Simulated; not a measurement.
# SnP3: structure types compared, part 3 of 3

2 trial structures of SnP3 are relaxed, then compared.

DFT PBE, scalar-relativistic, plane waves, PAW. Earlier steps stand in the parts before.

### 7 Relaxing cell and atoms (candidate B)

The input, input.yaml:

```yaml
crystal:
  lattice:
    - [5.1224170026, 0.0, 0.0]
    - [0.0, 5.1224170026, 0.0]
    - [0.0, 0.0, 5.1224170026]
  atoms:
    - { symbol: Sn, position: [0.0, 0.0, 0.0] }
    - { symbol: P, position: [0.5, 0.0, 0.0] }
    - { symbol: P, position: [0.0, 0.5, 0.0] }
    - { symbol: P, position: [0.0, 0.0, 0.5] }
basis:
  ecutwfc: 420
kpoints:
  mp_grid: { grid: [8, 8, 8] }
hamiltonian:
  xc: pbe
scf:
  occupations: { method: gaussian, width: 0.1 }
output:
  forces: true
  stress: true
  eigenvalues: true
relax:
  adjacent_minimum: "off"
  f_tol: 0.01
  max_steps: 80
  cell: { stress_tol: 0.05 }
```

Log (excerpt; [...] marks lines left out):

```text
Warning: RAYON_NUM_THREADS=1 ignored (pool sized by the plan → 1); use --threads N
[...]
Pseudopotentials: kind: paw
Pseudopotential: Sn, paw, valence charge 14, recommended cutoff 420 eV (normal), Sn.paw
Pseudopotential: P, paw, valence charge 5, recommended cutoff 420 eV (normal), P.paw
Functional definition: PBE
[...]
Crystal: 4 atoms, lattice volume = 134.408 Å³
[...]
  cell:  # Å, volume = 136.2681 Å³
    - [5.145939627319845, 1.4444474582904269e-34, 4.49383653690355e-34]
    - [-4.81482486096809e-35, 5.145939627319845, 0.0]
    - [4.49383653690355e-34, 0.0, 5.145939627319845]
  atoms:
    - { symbol: Sn, position: [-1.113126488004111e-47, 8.459761308831244e-49, -2.181727916488058e-48] }
    - { symbol: P, position: [0.5, 8.502064542803274e-48, 1.3363823550460978e-49] }
    - { symbol: P, position: [9.350667338257546e-48, 0.5, 1.7364773212864135e-48] }
    - { symbol: P, position: [6.142013303791866e-48, 2.40435321408888e-48, 0.5] }
```

Wall time 23 s (1 thread of an x86-64 CPU, shared host); peak memory 0.47 GiB.

The steps of the relaxation:

| step | energy from step 1 (eV/cell) | largest force component (eV/Å) | pressure (GPa) | volume (Å³) |
| --- | --- | --- | --- | --- |
| 1 | 0.0000 | 0.0000 | 0.52 | 134.41 |
| 2 | -0.0026 | 0.0000 | -0.07 | 136.51 |
| 3 | -0.0027 | 0.0000 | 0.00 | 136.27 |
| 4 | -0.0030 | 0.0000 | 0.00 | 136.27 |

Step 1 is the start. Step 4 repeats the geometry before it on a plane-wave basis chosen anew for that cell, so its energy need not be comparable with the rows above.

|  | before | after | change |
| --- | --- | --- | --- |
| a (Å) | 5.122 | 5.146 | +0.5 % |
| b (Å) | 5.122 | 5.146 | +0.5 % |
| c (Å) | 5.122 | 5.146 | +0.5 % |
| volume (Å³/atom) | 33.60 | 34.07 | +1.4 % |
| shortest distance (Å) | 2.561 | 2.573 | +0.5 % |
| space group (0.01 Å) | Pm-3m | Pm-3m | same |

Forces and stress were held to the start's 48 operations: a distortion of lower symmetry was not tested.

### 8 Results

This closing draws on all 3 parts.

Formation energies count from the elements, computed with the same settings in runs not shown here.

```
candidate                                                start  space group at the end  atoms  volume (Å³/atom)  energy above the lowest (meV/atom)  gap on the mesh (eV)  formation energy (eV/atom)
        A  structure reported for this formula (R-3m, No. 166)                    R-3m      8             21.65                                 0.0                  0.00                      -0.039
        B                           ReO3 type (Pm-3m, No. 221)                   Pm-3m      4             34.07                              1563.9                  0.00                      +1.525
```

A (R-3m) is lowest, 1564 meV/atom under B. Other structures, not tried here, may lie lower. With -0.04 eV/atom the lowest lies under the elements, which doesn't yet make it stable against other compounds of them.
